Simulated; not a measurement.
# BaIn4: candidate structures, part 2 of 3

Aim: relax 2 candidate structures of BaIn4 by the same steps and rank them by energy.

DFT PBE, scalar-relativistic, plane waves, PAW. Earlier steps stand in the parts before.

## (6) A loose first relaxation (candidate B)

Contents of input.yaml:

```yaml
crystal:
  lattice:
    - [-3.5393779021, 3.5393779021, 3.5393779021]
    - [3.5393779021, -3.5393779021, 3.5393779021]
    - [3.5393779021, 3.5393779021, -3.5393779021]
  atoms:
    - { symbol: Ba, position: [0.0, 0.0, 0.0] }
    - { symbol: In, position: [0.344, 0.344, 0.344] }
    - { symbol: In, position: [0.656, 0.0, 0.0] }
    - { symbol: In, position: [0.0, 0.0, 0.656] }
    - { symbol: In, position: [0.0, 0.656, 0.0] }
basis:
  ecutwfc: 420
kpoints:
  mp_grid: { grid: [4, 4, 4] }
hamiltonian:
  xc: pbe
scf:
  occupations: { method: gaussian, width: 0.1 }
  lower_state_search: "off"
output:
  forces: true
  stress: true
  eigenvalues: true
relax:
  adjacent_minimum: "off"
  f_tol: 0.04
  max_steps: 70
  cell: { stress_tol: 0.4 }
```

The run is started by

```bash
$ dft run input.yaml --threads 1 --pin off --max-ram 2560MiB --backend cpu --events-out ev --progress --plain --runs-dir out
```

Standard output:

```text
Warning: RAYON_NUM_THREADS=1 ignored (pool sized by the plan → 1); use --threads N
[... 9 set-up lines as earlier in the session ...]
Crystal: 5 atoms, lattice volume = 177.354 Å³
Basis set: ecut = 420 eV, 3463 PW (Γ), exchange–correlation on 90×90×90 points (8 copies of the dense FFT grid, shifted against one another)
Bands: 38, of which v1, the nominal top of the filled ones, is band 31 counted from 1 (30 counted from 0)
Symmetry: 24 space group operations
Space group: I-43m (ITA 217), of the structure as read, at distance tolerance 5.6e-5 Å
k-points: 8 of 64 (time reversal used)
[... 8 set-up lines as earlier in the session ...]
SCF iter   1: F=—  HF=-28320.706500 eV  |F-HF|=—  |Δ(HF+E_count)|=         —  Δρ=7.38e-2  dr2=3.21e1  ethr=1.77e-3  ⟨swp⟩=13.9  Hψ=2077  notcnv=0
preconditioner: auto → Resta (q_TF=auto, 2.290 Å⁻¹)  ε∞=3.7  [insulator: Δε(μ)=0.260 eV  Ē_g=13.253 eV  σ=0.100 eV  W_gap=0.93  n_scr=42 (ndim 8)  ℏωp=21.6 eV  f_vac=0.161  D(μ)=1.26/eV (n_scr^D=0)  ε∞_Penn≈3.7  vacuum switching on, ρ_ref=1.3e-2 e/Å³]
SCF iter   2: F=—  HF=-28313.608715 eV  |F-HF|=—  |Δ(HF+E_count)|=    7.10e0  Δρ=1.59e-2  dr2=5.36e-1  ethr=1.77e-3  ⟨swp⟩=7.4  Hψ=1060  notcnv=0  defer=11
SCF iter   3: F=—  HF=-28313.501377 eV  |F-HF|=—  |Δ(HF+E_count)|=   1.07e-1  Δρ=8.16e-3  dr2=1.52e-1  ethr=8.64e-4  ⟨swp⟩=4.2  Hψ=662  notcnv=0  defer=10
SCF iter   4: F=—  HF=-28313.533321 eV  |F-HF|=—  |Δ(HF+E_count)|=   3.19e-2  Δρ=3.91e-3  dr2=3.81e-2  ethr=2.45e-4  ⟨swp⟩=2.0  Hψ=395  notcnv=0  defer=10
SCF iter   5: F=—  HF=-28313.540831 eV  |F-HF|=—  |Δ(HF+E_count)|=   7.51e-3  Δρ=8.19e-4  dr2=2.17e-3  ethr=6.15e-5  ⟨swp⟩=2.0  Hψ=576  notcnv=0  defer=10
SCF iter   6: F=—  HF=-28313.542479 eV  |F-HF|=—  |Δ(HF+E_count)|=   1.65e-3  Δρ=1.70e-4  dr2=6.71e-5  ethr=3.51e-6  ⟨swp⟩=2.2  Hψ=423  notcnv=0  defer=10
SCF iter   7: F=—  HF=-28313.542557 eV  |F-HF|=—  |Δ(HF+E_count)|=   7.85e-5  Δρ=4.96e-5  dr2=4.68e-6  ethr=1.08e-7  ⟨swp⟩=2.0  Hψ=533  notcnv=0  defer=10
SCF iter   8: F=—  HF=-28313.542561 eV  |F-HF|=—  |Δ(HF+E_count)|=   3.86e-6  Δρ=1.08e-5  dr2=4.76e-7  ethr=7.56e-9  ⟨swp⟩=2.0  Hψ=520  notcnv=0  defer=10
SCF iter   9: F=-28313.542561 eV  HF=-28313.542561 eV  |F-HF|=9.98e-9  |Δ(HF+E_count)|=   3.08e-7  Δρ=1.82e-6  dr2=6.75e-9  ethr=1.61e-10  ⟨swp⟩=17.5  Hψ=2040  notcnv=0
SCF 1 converged in 9 iterations: F = -28313.542561 eV  dr2 = 6.75e-9
relax step   1: F+E_penalty+E_count = -28313.54256128 eV  Δ(F+E_penalty+E_count) = +0.000e0 eV  max|allowed force component| = 1.151e1 eV/Å  Δτ_max = 0.0000 Å  P = +46.771 GPa  Ω = 177.354 Å³  (9 SCF iters, dr2 threshold 1.00e-7 eV, accepted)
Crystal: 5 atoms, lattice volume = 185.901 Å³
Basis set: ecut = 420 eV, 3589 PW (Γ), exchange–correlation on 90×90×90 points (8 copies of the dense FFT grid, shifted against one another)
[... 2 set-up lines as earlier in the session ...]
iter 1 solved again at ethr=8.87e-4 eV; its pass at ethr=3.10e-3 eV (dr2=5.50e-1 eV) is discarded
SCF iter   1: F=—  HF=-28326.767699 eV  |F-HF|=—  |Δ(HF+E_count)|=         —  Δρ=1.47e-2  dr2=5.34e-1  ethr=8.87e-4  ⟨swp⟩=1.0  Hψ=1864  notcnv=0
preconditioner: auto → LDOS  [metal: Δε(μ)=0.078 eV  Ē_g=14.310 eV  σ=0.100 eV  W_gap=0.41  n_scr=42 (ndim 8)  ℏωp=21.1 eV  f_vac=0.079  D(μ)=3.28/eV (n_scr^D=18)  β→1.0]
SCF iter   2: F=—  HF=-28326.659638 eV  |F-HF|=—  |Δ(HF+E_count)|=   1.08e-1  Δρ=8.46e-3  dr2=9.97e-2  ethr=8.61e-4  ⟨swp⟩=3.5  Hψ=655  notcnv=0
SCF iter   3: F=—  HF=-28326.625401 eV  |F-HF|=—  |Δ(HF+E_count)|=   3.42e-2  Δρ=3.16e-3  dr2=1.88e-2  ethr=1.61e-4  ⟨swp⟩=2.0  Hψ=600  notcnv=0
SCF iter   4: F=—  HF=-28326.619240 eV  |F-HF|=—  |Δ(HF+E_count)|=   6.16e-3  Δρ=8.93e-4  dr2=1.38e-3  ethr=3.03e-5  ⟨swp⟩=2.0  Hψ=508  notcnv=0
SCF iter   5: F=—  HF=-28326.618878 eV  |F-HF|=—  |Δ(HF+E_count)|=   3.62e-4  Δρ=2.05e-4  dr2=1.18e-4  ethr=2.23e-6  ⟨swp⟩=2.0  Hψ=546  notcnv=0
SCF iter   6: F=—  HF=-28326.618913 eV  |F-HF|=—  |Δ(HF+E_count)|=   3.51e-5  Δρ=2.93e-5  dr2=1.66e-6  ethr=1.91e-7  ⟨swp⟩=2.1  Hψ=540  notcnv=0
SCF iter   7: F=-28326.618915 eV  HF=-28326.618915 eV  |F-HF|=9.49e-8  |Δ(HF+E_count)|=   1.61e-6  Δρ=6.96e-6  dr2=2.06e-7  ethr=8.06e-10  ⟨swp⟩=9.5  Hψ=1721  notcnv=0
SCF 2 converged in 7 iterations: F = -28326.618915 eV  dr2 = 2.06e-7
relax step   2: F+E_penalty+E_count = -28326.61891487 eV  Δ(F+E_penalty+E_count) = -1.308e1 eV  max|allowed force component| = 5.572e0 eV/Å  Δτ_max = 0.1995 Å  P = +21.726 GPa  Ω = 185.901 Å³  energy of the carried Pulay correction = -4.511e-3 eV  (7 SCF iters, dr2 threshold 5.00e-7 eV, accepted)
Crystal: 5 atoms, lattice volume = 190.087 Å³
Basis set: ecut = 420 eV, 3781 PW (Γ), exchange–correlation on 90×90×90 points (8 copies of the dense FFT grid, shifted against one another)
iter 1 solved again at ethr=5.87e-4 eV; its pass at ethr=3.10e-3 eV (dr2=3.64e-1 eV) is discarded
SCF iter   1: F=—  HF=-28332.829995 eV  |F-HF|=—  |Δ(HF+E_count)|=         —  Δρ=9.95e-3  dr2=3.52e-1  ethr=5.87e-4  ⟨swp⟩=1.0  Hψ=1715  notcnv=0
preconditioner: auto → LDOS  [metal: Δε(μ)=0.072 eV  Ē_g=13.874 eV  σ=0.100 eV  W_gap=0.37  n_scr=42 (ndim 8)  ℏωp=20.9 eV  f_vac=0.047  D(μ)=8.73/eV (n_scr^D=78)  β→1.0]
SCF iter   2: F=—  HF=-28332.771740 eV  |F-HF|=—  |Δ(HF+E_count)|=   5.83e-2  Δρ=5.23e-3  dr2=1.12e-1  ethr=5.67e-4  ⟨swp⟩=3.6  Hψ=610  notcnv=0
SCF iter   3: F=—  HF=-28332.763467 eV  |F-HF|=—  |Δ(HF+E_count)|=   8.27e-3  Δρ=4.44e-3  dr2=5.11e-2  ethr=1.81e-4  ⟨swp⟩=2.1  Hψ=601  notcnv=0
SCF iter   4: F=—  HF=-28332.747829 eV  |F-HF|=—  |Δ(HF+E_count)|=   1.56e-2  Δρ=1.19e-3  dr2=4.00e-3  ethr=8.24e-5  ⟨swp⟩=2.0  Hψ=593  notcnv=0
SCF iter   5: F=—  HF=-28332.748253 eV  |F-HF|=—  |Δ(HF+E_count)|=   4.24e-4  Δρ=3.13e-4  dr2=2.62e-4  ethr=6.45e-6  ⟨swp⟩=2.4  Hψ=584  notcnv=0
SCF iter   6: F=—  HF=-28332.748447 eV  |F-HF|=—  |Δ(HF+E_count)|=   1.94e-4  Δρ=1.68e-4  dr2=8.37e-5  ethr=4.23e-7  ⟨swp⟩=2.0  Hψ=548  notcnv=0
SCF iter   7: F=—  HF=-28332.748428 eV  |F-HF|=—  |Δ(HF+E_count)|=   1.87e-5  Δρ=4.06e-5  dr2=3.52e-6  ethr=1.35e-7  ⟨swp⟩=2.0  Hψ=542  notcnv=0
SCF iter   8: F=-28332.748430 eV  HF=-28332.748430 eV  |F-HF|=1.25e-7  |Δ(HF+E_count)|=   2.15e-6  Δρ=6.83e-6  dr2=1.39e-7  ethr=8.06e-10  ⟨swp⟩=6.5  Hψ=1721  notcnv=0
SCF 3 converged in 8 iterations: F = -28332.748430 eV  dr2 = 1.39e-7
relax step   3: F+E_penalty+E_count = -28332.74843023 eV  Δ(F+E_penalty+E_count) = -6.130e0 eV  max|allowed force component| = 3.171e0 eV/Å  Δτ_max = 0.1919 Å  P = +11.272 GPa  Ω = 190.087 Å³  energy of the carried Pulay correction = -6.644e-3 eV  (8 SCF iters, dr2 threshold 5.00e-7 eV, accepted)
Crystal: 5 atoms, lattice volume = 193.572 Å³
Basis set: ecut = 420 eV, 3805 PW (Γ), exchange–correlation on 90×90×90 points (8 copies of the dense FFT grid, shifted against one another)
iter 1 solved again at ethr=2.21e-4 eV; its pass at ethr=3.10e-3 eV (dr2=1.37e-1 eV) is discarded
SCF iter   1: F=—  HF=-28336.281179 eV  |F-HF|=—  |Δ(HF+E_count)|=         —  Δρ=6.88e-3  dr2=1.33e-1  ethr=2.21e-4  ⟨swp⟩=1.0  Hψ=1707  notcnv=0
preconditioner: auto → LDOS  [metal: Δε(μ)=0.007 eV  Ē_g=13.708 eV  σ=0.100 eV  W_gap=0.04  n_scr=42 (ndim 8)  ℏωp=20.7 eV  f_vac=0.031  D(μ)=9.67/eV (n_scr^D=86)  β→1.0]
SCF iter   2: F=—  HF=-28336.261539 eV  |F-HF|=—  |Δ(HF+E_count)|=   1.96e-2  Δρ=3.59e-3  dr2=5.48e-2  ethr=2.14e-4  ⟨swp⟩=2.0  Hψ=591  notcnv=0
SCF iter   3: F=—  HF=-28336.254313 eV  |F-HF|=—  |Δ(HF+E_count)|=   7.23e-3  Δρ=2.50e-3  dr2=2.48e-2  ethr=8.84e-5  ⟨swp⟩=2.1  Hψ=596  notcnv=0
SCF iter   4: F=—  HF=-28336.247970 eV  |F-HF|=—  |Δ(HF+E_count)|=   6.34e-3  Δρ=1.05e-3  dr2=4.96e-3  ethr=3.99e-5  ⟨swp⟩=2.0  Hψ=564  notcnv=0
SCF iter   5: F=—  HF=-28336.247222 eV  |F-HF|=—  |Δ(HF+E_count)|=   7.48e-4  Δρ=2.55e-4  dr2=1.64e-4  ethr=8.00e-6  ⟨swp⟩=2.1  Hψ=472  notcnv=0
SCF iter   6: F=—  HF=-28336.247335 eV  |F-HF|=—  |Δ(HF+E_count)|=   1.13e-4  Δρ=1.45e-4  dr2=4.82e-5  ethr=2.65e-7  ⟨swp⟩=2.0  Hψ=556  notcnv=0
SCF iter   7: F=—  HF=-28336.247322 eV  |F-HF|=—  |Δ(HF+E_count)|=   1.32e-5  Δρ=3.54e-5  dr2=3.05e-6  ethr=7.78e-8  ⟨swp⟩=2.0  Hψ=544  notcnv=0
SCF iter   8: F=-28336.247323 eV  HF=-28336.247323 eV  |F-HF|=8.52e-8  |Δ(HF+E_count)|=   9.88e-7  Δρ=6.92e-6  dr2=1.45e-7  ethr=8.06e-10  ⟨swp⟩=5.9  Hψ=1706  notcnv=0
SCF 4 converged in 8 iterations: F = -28336.247323 eV  dr2 = 1.45e-7
relax step   4: F+E_penalty+E_count = -28336.24732292 eV  Δ(F+E_penalty+E_count) = -3.499e0 eV  max|allowed force component| = 1.774e0 eV/Å  Δτ_max = 0.1917 Å  P = +5.902 GPa  Ω = 193.572 Å³  energy of the carried Pulay correction = -8.383e-3 eV  (8 SCF iters, dr2 threshold 5.00e-7 eV, accepted)
Crystal: 5 atoms, lattice volume = 219.497 Å³
Basis set: ecut = 420 eV, 4213 PW (Γ), exchange–correlation on 90×90×90 points (8 copies of the dense FFT grid, shifted against one another)
iter 1 solved again at ethr=5.06e-4 eV; its pass at ethr=3.10e-3 eV (dr2=3.14e-1 eV) is discarded
SCF iter   1: F=—  HF=-28338.419796 eV  |F-HF|=—  |Δ(HF+E_count)|=         —  Δρ=7.35e-3  dr2=3.06e-1  ethr=5.06e-4  ⟨swp⟩=1.8  Hψ=2011  notcnv=0
preconditioner: auto → LDOS  [insulator: Δε(μ)=0.146 eV  Ē_g=13.512 eV  σ=0.100 eV  W_gap=0.69  n_scr=42 (ndim 8)  ℏωp=19.4 eV  f_vac=0.055  D(μ)=5.24/eV (n_scr^D=42)  ε∞_Penn≈3.1  β→1.0]
SCF iter   2: F=—  HF=-28338.344406 eV  |F-HF|=—  |Δ(HF+E_count)|=   7.54e-2  Δρ=4.28e-3  dr2=6.01e-2  ethr=4.94e-4  ⟨swp⟩=3.2  Hψ=643  notcnv=0
SCF iter   3: F=—  HF=-28338.340143 eV  |F-HF|=—  |Δ(HF+E_count)|=   4.26e-3  Δρ=3.73e-3  dr2=3.36e-2  ethr=9.69e-5  ⟨swp⟩=2.2  Hψ=597  notcnv=0  defer=5
SCF iter   4: F=—  HF=-28338.327305 eV  |F-HF|=—  |Δ(HF+E_count)|=   1.28e-2  Δρ=6.65e-4  dr2=1.53e-3  ethr=5.42e-5  ⟨swp⟩=2.1  Hψ=549  notcnv=0  defer=5
SCF iter   5: F=—  HF=-28338.327308 eV  |F-HF|=—  |Δ(HF+E_count)|=   2.90e-6  Δρ=1.89e-4  dr2=1.01e-4  ethr=2.46e-6  ⟨swp⟩=2.0  Hψ=552  notcnv=0  defer=5
SCF iter   6: F=—  HF=-28338.327388 eV  |F-HF|=—  |Δ(HF+E_count)|=   7.98e-5  Δρ=9.19e-5  dr2=2.61e-5  ethr=1.62e-7  ⟨swp⟩=2.0  Hψ=549  notcnv=0  defer=5
SCF iter   7: F=—  HF=-28338.327381 eV  |F-HF|=—  |Δ(HF+E_count)|=   6.63e-6  Δρ=2.69e-5  dr2=1.82e-6  ethr=4.20e-8  ⟨swp⟩=2.0  Hψ=543  notcnv=0  defer=5
SCF iter   8: F=-28338.327381 eV  HF=-28338.327381 eV  |F-HF|=1.98e-8  |Δ(HF+E_count)|=   1.02e-7  Δρ=5.86e-6  dr2=7.87e-8  ethr=8.06e-10  ⟨swp⟩=8.9  Hψ=1724  notcnv=0
SCF 5 converged in 8 iterations: F = -28338.327381 eV  dr2 = 7.87e-8
relax step   5: F+E_penalty+E_count = -28338.32738139 eV  Δ(F+E_penalty+E_count) = -2.080e0 eV  max|allowed force component| = 5.769e-1 eV/Å  Δτ_max = 0.2000 Å  P = +0.774 GPa  Ω = 219.497 Å³  energy of the carried Pulay correction = -2.037e-2 eV  (8 SCF iters, dr2 threshold 5.00e-7 eV, accepted)
Crystal: 5 atoms, lattice volume = 223.677 Å³
Basis set: ecut = 420 eV, 4321 PW (Γ), exchange–correlation on 90×90×90 points (8 copies of the dense FFT grid, shifted against one another)
iter 1 solved again at ethr=4.74e-5 eV; its pass at ethr=3.10e-3 eV (dr2=2.94e-2 eV) is discarded
SCF iter   1: F=—  HF=-28338.699794 eV  |F-HF|=—  |Δ(HF+E_count)|=         —  Δρ=3.57e-3  dr2=2.75e-2  ethr=4.74e-5  ⟨swp⟩=2.0  Hψ=1994  notcnv=0
preconditioner: auto → LDOS  [insulator: Δε(μ)=0.180 eV  Ē_g=13.362 eV  σ=0.100 eV  W_gap=0.79  n_scr=42 (ndim 8)  ℏωp=19.2 eV  f_vac=0.048  D(μ)=4.77/eV (n_scr^D=18)  ε∞_Penn≈3.1  β→1.0]
SCF iter   2: F=—  HF=-28338.697662 eV  |F-HF|=—  |Δ(HF+E_count)|=   2.13e-3  Δρ=1.65e-3  dr2=8.61e-3  ethr=4.44e-5  ⟨swp⟩=2.0  Hψ=555  notcnv=0
SCF iter   3: F=—  HF=-28338.695841 eV  |F-HF|=—  |Δ(HF+E_count)|=   1.82e-3  Δρ=7.55e-4  dr2=1.85e-3  ethr=1.39e-5  ⟨swp⟩=2.0  Hψ=546  notcnv=0
SCF iter   4: F=—  HF=-28338.695412 eV  |F-HF|=—  |Δ(HF+E_count)|=   4.29e-4  Δρ=2.23e-4  dr2=2.32e-4  ethr=2.98e-6  ⟨swp⟩=2.2  Hψ=579  notcnv=0
SCF iter   5: F=—  HF=-28338.695443 eV  |F-HF|=—  |Δ(HF+E_count)|=   3.12e-5  Δρ=6.40e-5  dr2=1.99e-5  ethr=3.75e-7  ⟨swp⟩=2.0  Hψ=455  notcnv=0
SCF iter   6: F=—  HF=-28338.695441 eV  |F-HF|=—  |Δ(HF+E_count)|=   1.43e-6  Δρ=1.84e-5  dr2=7.29e-7  ethr=3.21e-8  ⟨swp⟩=2.1  Hψ=561  notcnv=0
SCF iter   7: F=-28338.695441 eV  HF=-28338.695441 eV  |F-HF|=1.02e-8  |Δ(HF+E_count)|=   1.02e-7  Δρ=5.93e-6  dr2=5.66e-8  ethr=8.06e-10  ⟨swp⟩=9.4  Hψ=1682  notcnv=0
SCF 6 converged in 7 iterations: F = -28338.695441 eV  dr2 = 5.66e-8
relax step   6: F+E_penalty+E_count = -28338.69544119 eV  Δ(F+E_penalty+E_count) = -3.681e-1 eV  max|allowed force component| = 1.442e-2 eV/Å  Δτ_max = 0.1779 Å  P = -0.038 GPa  Ω = 223.677 Å³  energy of the carried Pulay correction = -2.216e-2 eV  (7 SCF iters, dr2 threshold 5.00e-7 eV, accepted)
[... 1 set-up line as earlier in the session ...]
iter 1 solved again at ethr=1.31e-6 eV; its pass at ethr=3.10e-3 eV (dr2=8.12e-4 eV) is discarded
SCF iter   1: F=—  HF=-28338.699976 eV  |F-HF|=—  |Δ(HF+E_count)|=         —  Δρ=1.31e-4  dr2=6.97e-6  ethr=1.31e-6  ⟨swp⟩=2.6  Hψ=2099  notcnv=0
preconditioner: auto → LDOS  [insulator: Δε(μ)=0.181 eV  Ē_g=13.340 eV  σ=0.100 eV  W_gap=0.79  n_scr=42 (ndim 8)  ℏωp=19.2 eV  f_vac=0.046  D(μ)=5.01/eV (n_scr^D=42)  ε∞_Penn≈3.1  β→1.0]
SCF iter   2: F=—  HF=-28338.700054 eV  |F-HF|=—  |Δ(HF+E_count)|=   7.83e-5  Δρ=5.69e-5  dr2=4.87e-6  ethr=1.12e-8  ⟨swp⟩=2.0  Hψ=556  notcnv=0
SCF iter   3: F=—  HF=-28338.699986 eV  |F-HF|=—  |Δ(HF+E_count)|=   6.82e-5  Δρ=1.07e-5  dr2=1.30e-7  ethr=7.85e-9  ⟨swp⟩=2.0  Hψ=523  notcnv=0
SCF iter   4: F=-28338.699987 eV  HF=-28338.699987 eV  |F-HF|=7.93e-9  |Δ(HF+E_count)|=   2.65e-7  Δρ=1.37e-6  dr2=2.22e-9  ethr=5.16e-12  ⟨swp⟩=6.0  Hψ=1714  notcnv=0
SCF 7 converged in 4 iterations: F = -28338.699987 eV  dr2 = 2.22e-9
relax step   7: F+E_penalty+E_count = -28338.69998654 eV  Δ(F+E_penalty+E_count) = -4.545e-3 eV  max|allowed force component| = 1.443e-2 eV/Å  Δτ_max = 0.0000 Å  P = -0.071 GPa  Ω = 223.677 Å³  stress off target by 7.09e-2 GPa  SCF on the basis re-selected at this cell (its energy is not comparable with the rows above)  (4 SCF iters)
basis re-selected at this cell: Δ(F+E_penalty+E_count) = -4.545e-3 eV, ΔP = -0.033 GPa vs the last step (what re-selecting the basis moved, of the pressure what is left beyond the Pulay correction that the steps carried, after the strain that the cell walked since its last selection, with what the two solves' SCF thresholds leave and, on support functions, any second-order correction that the steps lacked; it is no measure of the basis error at this ecutwfc). This SCF's stress stands 7.09e-2 GPa from its target on what of the cell is left free (relax.cell.stress_tol is 4.00e-1 GPa) and its largest allowed force component is 1.44e-2 eV/Å (relax.f_tol is 4.00e-2 eV/Å): within both
SCF converged after 4 iterations
Free energy (F): -28338.699987 eV
Harris-Foulkes:  -28338.699987 eV  (|F-HF|=7.93e-9)
Internal energy: -28338.674927 eV  (E = F + TS)
E sigma→0 (E₀):  -28338.687457 eV
Entropy (-TS):   -0.025060 eV (-5.012 meV/atom)
Fermi energy:    5.190716 eV
--- Per-component energies (eV) ---
  E_band       = -436.122647
  E_kinetic    = 1127.752044
  E_local      = -6234.212300  (includes V_loc(G=0)·N_el)
  E_nonlocal   = 1520.160663
  E_hartree    = 2452.470539
  E_xc         = -1028.356066
  E_vxc        = -530.031371  (∫ρ·V_xc dr)
  E_paw        = -21830.125635  (= ΣΔE_a)
  E_vpaw       = -1224.734194  (= ΣTr[D̂ρ^β])
  E_aug_tail   = 0.000101  (compensation charges beyond the density's cutoff)
  E_ewald      = -4346.364273
  E_smearing   = -0.025060  (= −TS)
  E_closure    = -0.000000  (closes the sum)
  Σ components = -28338.699987   (vs F -28338.699987, Δ=0.00e0)
--- Forces (eV/Å), atoms counted from 1 ---
  atom   1  Ba     0.00000000     0.00000000     0.00000000
  atom   2  In    -0.01442946    -0.01442946    -0.01442946
  atom   3  In    -0.01442946     0.01442946     0.01442946
  atom   4  In     0.01442946     0.01442946    -0.01442946
  atom   5  In     0.01442946    -0.01442946     0.01442946
  max |Σ_I F_I| component: 1.04e-17 eV/Å
--- Stress (GPa, compression-positive) ---
       -0.070938      -0.000000      -0.000000
       -0.000000      -0.070938       0.000000
       -0.000000       0.000000      -0.070938
  P = ⅓ Tr σ = -0.0709 GPa (-0.709 kbar)
--- Band table (eV; the first three rows and the last of 8) ---
  k-point 0: bands = ["-22.5728", "-9.4668", "-9.4668", "-9.4590", "-9.4412", "-9.4412", "-9.4412", "-9.4082", "-9.4082", "-9.4082", "-9.3930", "-9.3930", "-9.3664", "-9.3664", "-9.3664", "-9.3371", "-9.3371", "-9.3371", "-9.3015", "-9.3015", "-9.3015", "-8.0044", "-8.0044", "-8.0044", "-1.2583", "1.1644", "1.1644", "1.1644", "5.0060", "5.0060", "5.0060", "5.4653", "5.4653", "5.4653", "7.0156", "7.0156", "9.0479", "9.0479"]
  k-point 1: bands = ["-22.5718", "-9.5301", "-9.4780", "-9.4578", "-9.4505", "-9.4489", "-9.4385", "-9.4167", "-9.4011", "-9.4006", "-9.3855", "-9.3843", "-9.3772", "-9.3681", "-9.3661", "-9.3447", "-9.3386", "-9.3385", "-9.3231", "-9.3117", "-9.3112", "-7.9934", "-7.9540", "-7.9219", "-0.9250", "0.8349", "1.0015", "1.3076", "4.6513", "4.9633", "5.0760", "5.4365", "5.5035", "5.7854", "7.0616", "7.2851", "8.1070", "8.2822"]
  k-point 2: bands = ["-22.5709", "-9.6019", "-9.5152", "-9.4502", "-9.4364", "-9.4364", "-9.4358", "-9.4177", "-9.4036", "-9.3904", "-9.3898", "-9.3695", "-9.3662", "-9.3642", "-9.3636", "-9.3622", "-9.3613", "-9.3394", "-9.3390", "-9.3240", "-9.3235", "-7.9824", "-7.9064", "-7.8474", "-0.2830", "0.1942", "0.8628", "1.4726", "4.1227", "4.9114", "5.2952", "5.3701", "5.6498", "6.3135", "6.7035", "7.5380", "7.7171", "7.9003"]
  k-point 7: bands = ["-22.5690", "-9.6146", "-9.6146", "-9.6146", "-9.4572", "-9.4572", "-9.4572", "-9.4082", "-9.3928", "-9.3928", "-9.3928", "-9.3591", "-9.3591", "-9.3591", "-9.3537", "-9.3537", "-9.3537", "-9.3421", "-9.3421", "-9.2966", "-9.2966", "-7.8239", "-7.8239", "-7.8239", "0.5172", "0.5172", "0.5172", "2.8840", "3.3559", "3.3559", "3.4071", "4.7484", "4.7484", "4.7484", "8.8094", "8.8094", "8.8094", "9.3909"]
--- Relaxed structure (6 steps of the walk, 6 accepted, 1 SCFs on fresh bases) ---
  F+E_penalty+E_count = -28338.69998654 eV   max|allowed force component| = 1.443e-2 eV/Å   (the final SCF, on the basis selected at the relaxed cell)
  cell:  # Å, volume = 223.6773 Å³
    - [-3.8240241811267057, 3.8240241811267057, 3.8240241811267057]
    - [3.8240241811267057, -3.8240241811267057, 3.8240241811267057]
    - [3.8240241811267057, 3.8240241811267057, -3.8240241811267057]
  atoms:
    - { symbol: Ba, position: [6.273548941843333e-18, 2.7446776620564614e-18, 2.7446776620564614e-18] }
    - { symbol: In, position: [0.5007571842840379, 0.5007571842840379, 0.5007571842840379] }
    - { symbol: In, position: [0.4992428157159623, 0.0, 0.0] }
    - { symbol: In, position: [0.0, 0.0, 0.4992428157159623] }
    - { symbol: In, position: [0.0, 0.4992428157159623, 0.0] }
```

Wall time 58 s (1 thread of Intel Xeon Platinum 8259CL at 2.50GHz (Skylake/Cascade Lake), shared host); peak memory 0.49 GiB.

Relaxation path:

| step | E - E(step 1) (eV/cell) | largest force component (eV/Å) | pressure (GPa) | volume (Å³) |
| --- | --- | --- | --- | --- |
| 1 | 0.0000 | 11.5144 | 46.77 | 177.35 |
| 2 | -13.0764 | 5.5718 | 21.73 | 185.90 |
| 3 | -19.2059 | 3.1708 | 11.27 | 190.09 |
| 4 | -22.7048 | 1.7744 | 5.90 | 193.57 |
| 5 | -24.7848 | 0.5769 | 0.77 | 219.50 |
| 6 | -25.1529 | 0.0144 | -0.04 | 223.68 |
| 7 | -25.1574 | 0.0144 | -0.07 | 223.68 |

Step 1 is the start. Step 7 repeats the geometry before it on a plane-wave basis chosen anew for that cell, so its energy need not be comparable with the rows above.

Lengths and angles in the start's conventional setting:

|  | before | after | change |
| --- | --- | --- | --- |
| a (Å) | 7.079 | 7.648 | +8.0 % |
| b (Å) | 7.079 | 7.648 | +8.0 % |
| c (Å) | 7.079 | 7.648 | +8.0 % |
| volume (Å³/atom) | 35.47 | 44.74 | +26.1 % |
| shortest distance (Å) | 2.109 | 3.307 | +56.8 % |
| space group (0.01 Å) | I-43m | I-43m | same |

The run keeps the 24 symmetry operations of the start, so it could not have lowered the symmetry.

(Part 2 of 3 ends here.)
